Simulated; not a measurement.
**SrAl2: where the electrons are**

For SrAl2 at its listed geometry, this session asks how the density differs from that of free atoms, which states sit where, how the functional moves the density, how compression changes the bonding charge, how the density follows a moved atom and where an added electron goes.

Program: an electronic-structure code. Level of theory: DFT PBE, scalar-relativistic, plane waves, PAW. These are calculated values, not measurements.

## Step 1: Starting point

Symmetry: Fd-3m, No. 227, cubic system. Conventional cell: a = 8.257 Å, b = 8.257 Å, c = 8.257 Å, α = 90.00°, β = 90.00°, γ = 90.00°. Around Sr (site symmetry -43m) lie 12 Al at 3.42 Å and 4 Sr at 3.58 Å. Al (site symmetry -3m) is surrounded by 6 Al at 2.92 Å.

As a file:

```cif
data_structure
_symmetry_space_group_name_H-M 'P 1'
_symmetry_Int_Tables_number 1
_cell_length_a 5.8389
_cell_length_b 5.8389
_cell_length_c 5.8389
_cell_angle_alpha 60.000
_cell_angle_beta 60.000
_cell_angle_gamma 60.000
_cell_volume 140.76
loop_
_atom_site_label
_atom_site_type_symbol
_atom_site_fract_x
_atom_site_fract_y
_atom_site_fract_z
_atom_site_occupancy
Sr1 Sr 0.00000 0.00000 0.00000 1
Sr2 Sr 0.25000 0.25000 0.25000 1
Al1 Al 0.62500 0.62500 0.62500 1
Al2 Al 0.12500 0.62500 0.62500 1
Al3 Al 0.62500 0.12500 0.62500 1
Al4 Al 0.62500 0.62500 0.12500 1
```

The structure comes from the Materials Project (structure only).

## Step 2: Self-consistent density

Input file input.yaml:

```yaml
crystal:
  lattice:
    - [0.0, 4.1287469659, 4.1287469659]
    - [4.1287469659, 0.0, 4.1287469659]
    - [4.1287469659, 4.1287469659, 0.0]
  atoms:
    - { symbol: Sr, position: [0.0, 0.0, 0.0] }
    - { symbol: Sr, position: [0.25, 0.25, 0.25] }
    - { symbol: Al, position: [0.625, 0.625, 0.625] }
    - { symbol: Al, position: [0.125, 0.625, 0.625] }
    - { symbol: Al, position: [0.625, 0.125, 0.625] }
    - { symbol: Al, position: [0.625, 0.625, 0.125] }
basis:
  ecutwfc: 420
  fft_grid_basis: typed
kpoints:
  mp_grid: { grid: [8, 8, 8] }
hamiltonian:
  xc: pbe
  pseudopotentials: { kind: paw }
scf:
  occupations: { method: gaussian, width: 0.05 }
output:
  forces: true
  stress: true
  eigenvalues: true
  bader: true
  write_density: true
  volumetric_format: npy
  elf: true
```

On the command line:

```
dft run input.yaml --threads 2 --pin off --max-ram 4096MiB --backend cpu --events-out ev --progress --plain --runs-dir out
```

What it wrote, shortened:

```text
Warning: RAYON_NUM_THREADS=2 ignored (pool sized by the plan → 2); use --threads N
[...]
Pseudopotentials: kind: paw
Pseudopotential: Sr, paw, valence charge 10, recommended cutoff 420 eV (normal), Sr.paw
Pseudopotential: Al, paw, valence charge 3, recommended cutoff 420 eV (normal), Al.paw
Functional definition: PBE
[...]
Crystal: 6 atoms, lattice volume = 140.762 Å³
Basis set: ecut = 420 eV, 2733 PW (Γ), exchange–correlation on 80×80×80 points (8 copies of the dense FFT grid, shifted against one another)
Bands: 22, of which v1, the nominal top of the filled ones, is band 16 counted from 1 (15 counted from 0)
Symmetry: 48 space group operations
Space group: Fd-3m (ITA 227), of the structure as read, at distance tolerance 5.2e-5 Å
k-points: 29 of 512
[...]
SCF iter   1: F=—  HF=-9240.008261 eV  |F-HF|=—  |Δ(HF+E_count)|=         —  Δρ=1.54e-3  dr2=9.31e-3  ethr=1.77e-3  ⟨swp⟩=11.5  Hψ=4815  notcnv=0
[...]
SCF iter   6: F=-9240.005173 eV  HF=-9240.005173 eV  |F-HF|=1.07e-9  |Δ(HF+E_count)|=   1.65e-8  Δρ=1.47e-6  dr2=3.87e-9  ethr=2.54e-10  ⟨swp⟩=7.9  Hψ=3419  notcnv=0
[...]
SCF converged after 6 iterations
Free energy (F): -9240.005173 eV
[...]
E sigma→0 (E₀):  -9240.003830 eV
Entropy (-TS):   -0.002685 eV (-0.448 meV/atom)
Fermi energy:    7.542583 eV
[...]
--- Forces (eV/Å), atoms counted from 1 ---
  atom   1  Sr    -0.00000000     0.00000000     0.00000000
  atom   2  Sr     0.00000000    -0.00000000     0.00000000
  atom   3  Al     0.00000000    -0.00000000    -0.00000000
  atom   4  Al     0.00000000    -0.00000000     0.00000000
  atom   5  Al     0.00000000    -0.00000000    -0.00000000
  atom   6  Al     0.00000000    -0.00000000     0.00000000
[...]
--- Stress (GPa, compression-positive) ---
        0.590459      -0.000000      -0.000000
       -0.000000       0.590459      -0.000000
       -0.000000      -0.000000       0.590459
  P = ⅓ Tr σ = 0.5905 GPa (5.905 kbar)
--- Band table (eV; the first three rows and the last of 29) ---
  k-point 0: bands = ["-27.6111", "-27.5172", "-9.8216", "-9.8216", "-9.8216", "-9.5444", "-9.5444", "-9.5444", "-0.7376", "4.3437", "5.0530", "5.0530", "5.0530", "5.7865", "5.7865", "5.7865", "6.2724", "6.2724", "8.8127", "10.8820", "10.8820", "10.8820"]
[...]
--- Bader charges: 6 sites ---
  site symbol  charge [e]  shift [e]
     0     Sr      1.1326     0.0000
     1     Sr      1.1326     0.0000
     2     Al     -0.5663     0.0000
     3     Al     -0.5663     0.0000
     4     Al     -0.5663     0.0000
     5     Al     -0.5663     0.0000
  estimated error of the sums over rays = 2.3e-4 e
```

Run time: 22 s. Hardware: 2 threads of Arm Neoverse N1, shared host; peak memory 0.4 GiB.

## Step 3: The fields of the base run

The maps below are laid out on this run's own conventional cell (a, b, c = 8.257, 8.257, 8.257 Å).

Density in a lattice plane of the grid's cell (edges 8.26 and 8.26 Å, at 0.125 of the third edge), which holds Al.

Ten even steps from '0' (0.05 e/Å³) to '9' (0.53 e/Å³):
```
642001222123222111000014
111011220002221100000001
000112220002211011110000
011122232122210024641000
122222222222100037973000
222123222111000014642001
220002221100000001111011
220002211011110000000112
232122210024641000011122
223222100037973000122232
222111000014642001222123
221100000001111011220002
211011110000000112220002
210024641000011122232122
100037973000122222222222
000014642001222123222111
000001111011220002221100
110000000112220002211011
641000011122232122210024
973000122232223222100037
```
Columns run along the first of these edges and rows up along the second, over one cell in 24 and 20 even steps from the bottom left corner. Atoms in the plane (fractional): Al at (0.12, 0.62), Al at (0.62, 0.12), Al at (0.38, 0.88), Al at (0.88, 0.38).

ELF in the same plane.

Ten even steps from '0' (0.03) to '9' (0.70):
```
641037995248988776520015
110148950304986421100001
012468940305984100110000
567788984249973014651002
899999999999851026862015
994248988776520015641037
950304986421000001100148
940305984101110000112468
984259973014651002567788
999999851026862015899999
988776520015641037995248
986421100001110148950304
984100110000012468940305
973014651002567788984249
851026862015899999999999
520015641037994248988776
000001100148950304986421
110000112468940305984101
651002567788984259973014
862015899999999999851026
```
Columns run along the first of these edges and rows up along the second, over one cell in 24 and 20 even steps from the bottom left corner. Atoms in the plane (fractional): Al at (0.12, 0.62), Al at (0.62, 0.12), Al at (0.38, 0.88), Al at (0.88, 0.38).

Both are smooth fields of the valence electrons: close to the nuclei they are not physical.

Outside the cores ELF peaks at 0.77 on the Al–Al line, 1.2 Å from Al.

The reference for the deformation density is the superposition of neutral spherical atoms (taken from a run stopped after its first cycle, not shown).

Deformation density: the crystal less neutral atoms. These are valence pseudo-densities (PAW): inside the atomic spheres they are not the true ones.

Deformation density in a lattice plane of the grid's cell (edges 5.84 and 5.84 Å, at 0.625 of the third edge), which holds Al.

Ten even steps from ' ' (-51.03 × 10⁻³ e/Å³) to '@' (28.99 × 10⁻³ e/Å³):
```
%%##**++++++++++**##%%@@@@@@%%**==--==++##@@@@@@
%%%%####********######%%@@@@@@%%##**++**%%@@@@@@
####**######%%%%##########%%%%%%%%%%####%%%%%%%%
++====++**##%%@@%%##**++====++****####%%####****
::....::==**%%@@@@%%**==::....::--++**####**++--
        ..--**%%@@@@##==..        ::==##%%##++--
..    ..    --**@@@@##++..    ..    --**%%%%##==
--    ..    ..==##%%%%**--    ..    ..++##@@@@**
**--..        --++##%%##==::        ..==##@@@@%%
%%**==::....::--++**####**++--::....::==**%%@@@@
%%##**++====++****####%%####****++====++**##%%@@
%%######**####%%%%%%%%####%%%%%%%%%%##########%%
******####%%%%@@@@@@%%**++**##%%@@@@@@%%######**
++++++++**##%%@@@@@@##++==--==**%%@@@@@@%%##**++
========++**##%%@@%%##==::    ::==##%%@@%%##**++
==--------==**######**==..      ..--**######**++
==--::::::--==**####**==..    ..  ..--++####**++
==--::::::--==++**####++--..  ..    ..==**####**
**==--------==++**######**--..      ..==**######
##**++========++**##%%@@%%##==::    ::==##%%@@%%
```
Columns run along the first of these edges and rows up along the second, over one cell in 24 and 20 even steps from the bottom left corner. Atoms in the plane (fractional): Al at (0.63, 0.62), Al at (0.13, 0.62), Al at (0.63, 0.12).

- Al–Al (2.92 Å): Δρ is +0.02 e/Å³ at the midpoint.
- Al–Sr (3.42 Å): Δρ is about zero at the midpoint.
- Sr–Sr (3.58 Å): Δρ is −0.03 e/Å³ at the midpoint.
- Outside the cores the largest gain is 0.03 e/Å³, 1.5 Å from an Al nucleus, and the largest loss 0.03 e/Å³, 1.8 Å from a Sr nucleus.
- In all about 0.14 e an atom is rearranged against the free atoms.
- Bader charges: Sr +1.13 and Al −0.57 e.

## Step 4: Densities by energy window

The windows are set from the levels of the base run, in eV from its Fermi level.

input.yaml: that of step 2 with these lines changed.

```diff
@@ -22,9 +22,27 @@
   occupations: { method: gaussian, width: 0.05 }
+  n_extra_bands: 6
 output:
   forces: true
-  stress: true
+  stress: false
   eigenvalues: true
-  bader: true
-  write_density: true
+  bader: false
+  write_density: false
   volumetric_format: npy
-  elf: true
+  band_densities:
+    - { e_range: [-0.25, 0.25] }
+    - { e_range: [-1.2, 0.0] }
+    - { e_range: [0.0, 1.2] }
+    - { e_range: [-8.3, -5.52] }
+    - { e_range: [-5.52, -2.76] }
+    - { e_range: [-17.49, -16.97] }
+  dos:
+    e_range: [-30, 8]
+    de: 0.02
+    method: { smearing: { sigma: 0.03, scheme: gaussian } }
+    projected: { site_lists: { Al: [Al], Sr: [Sr] } }
+checkpoint:
+  read: start.run
+  write: ck
+  compress: false
+  write_wavefunctions: false
+  write_every: 100000
```

On the command line:

```
dft run input.yaml --threads 2 --pin off --max-ram 4096MiB --backend cpu --events-out ev --progress --plain --runs-dir out
```

What it wrote:

```text
Warning: RAYON_NUM_THREADS=2 ignored (pool sized by the plan → 2); use --threads N
scf.n_extra_bands = 6 over 16 filled bands (N_el = 32.0): the run solves 22 bands
Engine: dft, aarch64-unknown-linux-gnu
[... 4 set-up lines as earlier in the session ...]
  parameter kappa = 0.804
  parameter beta = 0.06672455060314922
  exchange = pbe_x(kappa = kappa, mu = beta*pi^2/3)
  correlation = pbe_c(beta = beta)
Crystal: 6 atoms, lattice volume = 140.762 Å³
Basis set: ecut = 420 eV, 2733 PW (Γ), exchange–correlation on 80×80×80 points (8 copies of the dense FFT grid, shifted against one another)
Bands: 22, of which v1, the nominal top of the filled ones, is band 16 counted from 1 (15 counted from 0)
[... 2 set-up lines as earlier in the session ...]
k-points: 29 of 512
Non-local potential: Sr, projectors of the file, l = 0: 3, l = 1: 2, l = 2: 2
Non-local potential: Al, projectors of the file, l = 0: 2, l = 1: 2, l = 2: 1
PAW form: soft (Blöchl's): semilocal exchange-correlation on the pseudo side does not see the compensation charge
PAW one-centre angular grid: Sr, 110 points (default); XC on 64 Gauss nodes
PAW one-centre angular grid: Al, 110 points (default); XC on 64 Gauss nodes
Initial density: read from a saved state, or passed on in memory by an earlier SCF of this step, an earlier step, the calling program or the single point that the run made first
Stability of the state it starts from, as read at its close in the unpolarized treatment: not read negative (Ritz values of 1 − χ₀K, real part plus size of imaginary part, from 1.0 to 2.1, by its mixing steps under the symmetry group of the SCF that read it)
Initial wavefunctions: pseudopotential atomic-orbital guess
Functional: x = pbe(κ = 0.804, μ = 0.2195149727645171), c = pbe(β = 0.06672455060314922)
iter 1 solved again at ethr=5.14e-7 eV; its pass at ethr=3.10e-3 eV (dr2=1.65e-4 eV) is discarded
SCF iter   1: F=—  HF=-9240.005174 eV  |F-HF|=—  |Δ(HF+E_count)|=         —  Δρ=1.91e-6  dr2=4.93e-9  ethr=5.14e-7  ⟨swp⟩=3.1  Hψ=6380  notcnv=0
eigensolver tolerance schedule: the retry pair's looser diagonalisation over-reported the residual by 33404.48 of it (diagonalisation noise at an unbounded share of the residual, at the tolerance the schedule requests for it); recorded, not acted on — ethr = c·dr2/N_el stays at c = 1.0e-1
preconditioner: auto → Kerker (q_TF=auto, 2.131 Å⁻¹)  [metal: Δε(μ)=0.018 eV  Ē_g=5.048 eV  σ=0.050 eV  W_gap=0.19  n_scr=14 (ndim 8)  ℏωp=12.5 eV  f_vac=0.000  D(μ)=2.15/eV (n_scr^D=14)]
SCF iter   2: F=—  HF=-9240.005173 eV  |F-HF|=—  |Δ(HF+E_count)|=   1.38e-6  Δρ=1.43e-6  dr2=3.01e-9  ethr=1.54e-11  ⟨swp⟩=9.1  Hψ=3751  notcnv=0
SCF iter   3: F=-9240.005173 eV  HF=-9240.005173 eV  |F-HF|=1.96e-10  |Δ(HF+E_count)|=  2.47e-10  Δρ=1.01e-6  dr2=1.54e-9  ethr=9.40e-12  ⟨swp⟩=1.5  Hψ=1428  notcnv=0
SCF 1 converged in 3 iterations: F = -9240.005173 eV  dr2 = 1.54e-9
SCF converged after 3 iterations
Free energy (F): -9240.005173 eV
Harris-Foulkes:  -9240.005173 eV  (|F-HF|=1.96e-10)
Internal energy: -9240.002487 eV  (E = F + TS)
E sigma→0 (E₀):  -9240.003830 eV
Entropy (-TS):   -0.002685 eV (-0.448 meV/atom)
Fermi energy:    7.542585 eV
--- Per-component energies (eV) ---
  E_band       = -155.176942
  E_kinetic    = 578.937353
  E_local      = -1383.743252  (includes V_loc(G=0)·N_el)
  E_nonlocal   = 445.610193
  E_hartree    = 368.730337
  E_xc         = -503.854169
  E_vxc        = -437.776776  (∫ρ·V_xc dr)
  E_paw        = -7258.558852  (= ΣΔE_a)
  E_vpaw       = -95.664777  (= ΣTr[D̂ρ^β])
  E_aug_tail   = -0.000011  (compensation charges beyond the density's cutoff)
  E_ewald      = -1487.124086
  E_smearing   = -0.002685  (= −TS)
  E_closure    = 0.000000  (closes the sum)
  Σ components = -9240.005173   (vs F -9240.005173, Δ=0.00e0)
--- Forces (eV/Å), atoms counted from 1 ---
  atom   1  Sr    -0.00000000    -0.00000000     0.00000000
  atom   2  Sr     0.00000000    -0.00000000     0.00000000
  atom   3  Al     0.00000000    -0.00000000     0.00000000
  atom   4  Al     0.00000000    -0.00000000     0.00000000
  atom   5  Al     0.00000000    -0.00000000    -0.00000000
  atom   6  Al     0.00000000     0.00000000    -0.00000000
  max |Σ_I F_I| component: 4.63e-17 eV/Å
--- Band table (eV; the first three rows and the last of 29) ---
  k-point 0: bands = ["-27.6112", "-27.5172", "-9.8216", "-9.8216", "-9.8216", "-9.5444", "-9.5444", "-9.5444", "-0.7376", "4.3437", "5.0530", "5.0530", "5.0530", "5.7865", "5.7865", "5.7865", "6.2725", "6.2725", "8.8127", "10.8820", "10.8820", "10.8820"]
  k-point 1: bands = ["-27.6085", "-27.5198", "-9.8285", "-9.8285", "-9.8254", "-9.5448", "-9.5375", "-9.5375", "-0.6307", "3.6955", "4.8182", "4.8182", "5.1500", "5.9240", "5.9240", "6.2615", "6.5607", "6.5607", "9.2157", "10.4717", "10.8745", "10.8745"]
  k-point 2: bands = ["-27.6013", "-27.5270", "-9.8440", "-9.8440", "-9.8360", "-9.5438", "-9.5223", "-9.5223", "-0.3279", "2.7887", "4.4887", "4.4887", "4.9534", "6.1212", "6.1212", "7.2123", "7.2123", "7.3761", "9.6056", "10.1294", "10.8821", "10.8821"]
  k-point 28: bands = ["-27.5642", "-27.5642", "-9.9126", "-9.9126", "-9.6910", "-9.6910", "-9.4634", "-9.4634", "1.0874", "1.0874", "3.5432", "3.5432", "6.4884", "6.4884", "6.7114", "6.7114", "8.7190", "8.7190", "9.9481", "9.9481", "10.4381", "10.4381"]
--- Band densities, each state counted as filled ---
  window                                       electrons  max residual (eV)  cut levels
  e_range: [-0.25, 0.25]                        1.437500             2.7e-5           0
  e_range: [-1.2, 0]                            4.289062             2.3e-6           0
  e_range: [0, 1.2]                             2.906250             1.7e-4           0
  e_range: [-8.3, -5.52]                        3.371094             1.7e-6           0
  e_range: [-5.52, -2.76]                       4.558594             1.7e-6           0
  e_range: [-17.49, -16.97]                    12.000000             1.5e-6           0
```

Run time: 5.9 s. Hardware: 2 threads of Arm Neoverse N1, shared host; peak memory 0.4 GiB.

| window (eV from the Fermi level) | what it holds | electrons a cell | main Löwdin character |
| --- | --- | --- | --- |
| −17.5 to −17.0 eV | a separate group of bands (semicore or deep states) | 12.00 | Sr 4p (over 95 %) |
| −8.3 to −5.5 eV | the lower third of the occupied valence band | 3.37 | Al 3s (50 %) and Al 3p (40 %) |
| −5.5 to −2.8 eV | the middle third of the occupied valence band | 4.56 | Al 3p (50 %) and Al 3s (45 %) |
| −1.2 to 0.0 eV | the filled states just under the Fermi level | 4.29 | Al 3p (85 %) and Al 3s (10 %) |
| −0.25 to +0.25 eV | the states at the Fermi level | 1.44 | Al 3p (80 %) and Al 3s (15 %) |
| 0.0 to +1.2 eV | the empty states just over the Fermi level | 2.91 | Al 3p (75 %), Al 3s (15 %) and Sr 5s (10 %) |

Density of the states at the Fermi level, scaled to one electron a cell, in a lattice plane of the grid's cell (edges 5.84 and 5.84 Å, at 0.625 of the third edge), which holds Al.

Values in 10⁻³ per Å³, 12 rows by 12 columns:
```
 9.26  8  6.95  6.69  7.40  8.66  9.76  9.69  8.18  7.48  9.05  9.84
10.85 10.77  9.39  8.22  8.66 10.21 11.07 10.17  7.79  6.02  6.69  9.05
 7.07  6.77 10.67 10.34  9.76 11.07  8.66  6.34  7.78  6.57  6.02  7.48
 4.94  1.54  2.84  9.77  9.69 10.17  6.34  1.64  2.21  7.78  7.79  8.18
 9.77  2.84  1.54  4.94  8.18  7.79  7.78  2.21  1.64  6.34 10.17  9.69
10.34 10.67  6.77  7.07  7.48  6.02  6.57  7.78  6.34  8.66 11.07  9.76
 8.22  9.39 10.77 10.85  9.05  6.69  6.02  7.79 10.17 11.07 10.21  8.66
 6.69  6.95  8  9.26  9.84  9.05  7.48  8.18  9.69  9.76  8.66  7.40
 5.90  5.75  6.22  7.33  9.26 10.85  7.07  4.94  9.77 10.34  8.22  6.69
 5.75  5.37  5.50  6.22  8 10.77  6.77  1.54  2.84 10.67  9.39  6.95
 6.22  5.50  5.37  5.75  6.95  9.39 10.67  2.84  1.54  6.77 10.77  8.00
 7.33  6.22  5.75  5.90  6.69  8.22 10.34  9.77  4.94  7.07 10.85  9.26
```
Columns run along the first of these edges and rows up along the second, over one cell in 12 and 12 even steps from the bottom left corner. Atoms in the plane (fractional): Al at (0.63, 0.62), Al at (0.13, 0.62), Al at (0.63, 0.12).

Projected on a minimal set of atomic orbitals (Löwdin), they are Al 3p (80 %) and Al 3s (15 %). In space (atomic cells sized by Bader volumes) the density divides as Al about 75 % and Sr about 25 %. The states are spread widely through the cell.

## Step 5: The same cell with PBEsol

input.yaml: that of step 2 with these lines changed.

```diff
@@ -18,3 +18,3 @@
 hamiltonian:
-  xc: pbe
+  xc: pbesol
   pseudopotentials: { kind: paw }
@@ -29,2 +29 @@
   volumetric_format: npy
-  elf: true
```

On the command line:

```
dft run input.yaml --threads 2 --pin off --max-ram 4096MiB --backend cpu --events-out ev --progress --plain --runs-dir out
```

What it wrote, shortened:

```text
Warning: RAYON_NUM_THREADS=2 ignored (pool sized by the plan → 2); use --threads N
[...]
[... 3 set-up lines as earlier in the session ...]
Functional definition: PBEsol
[...]
Crystal: 6 atoms, lattice volume = 140.762 Å³
Basis set: ecut = 420 eV, 2733 PW (Γ), exchange–correlation on 80×80×80 points (8 copies of the dense FFT grid, shifted against one another)
Bands: 22, of which v1, the nominal top of the filled ones, is band 16 counted from 1 (15 counted from 0)
[... 2 set-up lines as earlier in the session ...]
k-points: 29 of 512
[...]
SCF iter   1: F=—  HF=-9084.271958 eV  |F-HF|=—  |Δ(HF+E_count)|=         —  Δρ=1.89e-3  dr2=3.99e-3  ethr=1.77e-3  ⟨swp⟩=11.3  Hψ=4803  notcnv=0
[...]
Fermi energy:    7.451002 eV
[...]
--- Forces (eV/Å), atoms counted from 1 ---
  atom   1  Sr    -0.00000000    -0.00000000     0.00000000
  atom   2  Sr     0.00000000    -0.00000000     0.00000000
  atom   3  Al     0.00000000    -0.00000000    -0.00000000
  atom   4  Al     0.00000000    -0.00000000    -0.00000000
  atom   5  Al     0.00000000     0.00000000    -0.00000000
  atom   6  Al     0.00000000    -0.00000000    -0.00000000
[...]
--- Stress (GPa, compression-positive) ---
       -1.063791       0.000000      -0.000000
       -0.000000      -1.063791       0.000000
       -0.000000       0.000000      -1.063791
  P = ⅓ Tr σ = -1.0638 GPa (-10.638 kbar)
--- Band table (eV; the first three rows and the last of 29) ---
[... band rows left out ...]
[...]
--- Bader charges: 6 sites ---
  site symbol  charge [e]  shift [e]
     0     Sr      1.1016     0.0000
     1     Sr      1.1016     0.0000
     2     Al     -0.5508     0.0000
     3     Al     -0.5508     0.0000
     4     Al     -0.5508     0.0000
     5     Al     -0.5508     0.0000
  estimated error of the sums over rays = 2.4e-4 e
```

It took 21 s on 2 threads of Arm Neoverse N1, shared host; peak memory 0.39 GiB.

(Part 1 of 2 ends here.)
